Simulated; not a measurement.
**As in [Ar] 3d10 4s2 4p3: an all-electron calculation**

Wanted: eigenvalues, radial structure and energy terms of neutral arsenic.

Program: a radial shooting solver on a logarithmic mesh, Libxc functionals. Level of theory: Dirac Kohn-Sham, AM05, spin-unpolarised, spherical densities, finite nucleus; open shells are shared between the two j in proportion to 2j + 1. These are calculated values, not measurements, unless marked.

## Step 1: The atom as given

```
element            : arsenic (Z = 33)
charge             : 0
electrons          : 33
configuration      : [Ar] 3d10 4s2 4p3
nuclear rms radius : 4.0968 fm
```

Outer shells as boxes (Hund's rule):

As
```
[Ar] core
3d [↑↓][↑↓][↑↓][↑↓][↑↓]
4s [↑↓]
4p [↑ ][↑ ][↑ ]
```

## Step 2: The run

The run's settings:

```text
Z 33
configuration [Ar] 3d10 4s2 4p3 5s0 4d0 5p0 4f0
relativity Dirac
functional am05,am05
spin unpolarised
j_filling average
nucleus finite rms 4.0968 fm
c 137.035999084
```

Q: Predict the outcome of this run.

**Answer**, as computed:

```
                        quantity                   value
                    total energy     -2258.02527 hartree
exchange-correlation share of it                  3.58 %
                            −T/E                  1.0222
          highest occupied level        4p3/2, -5.066 eV
    most extended occupied level  4p3/2, <r> = 2.56 bohr
 radius at density 0.001 e/bohr³               4.39 bohr
    maxima of the radial density                       3
         ionisation energy, NIST         9.789 (exp.) eV
```

What this shows: 4 principal shells are occupied and 3 maxima appear in the radial density; where shells overlap, one shows as a shoulder or not at all. −T/E is 1.022: with relativity the kinetic term as defined here no longer equals −E. The top level binds by 5.066 eV, 52 % of the NIST ionisation energy of 9.789 eV; the potential of a semilocal functional falls off too fast, so its top eigenvalue is too shallow. Spin polarisation and multiplet splitting are left out. Sharing an open shell by 2j + 1 raises it above the true ground level by a part of the spin-orbit splitting, which enters the differences from NIST.

**Sources of the measured values.**

From NIST: ionisation energy of As 9.78855 eV.

Timing: the run behind this needed 0.11 s of wall time on one thread (processor not recorded).
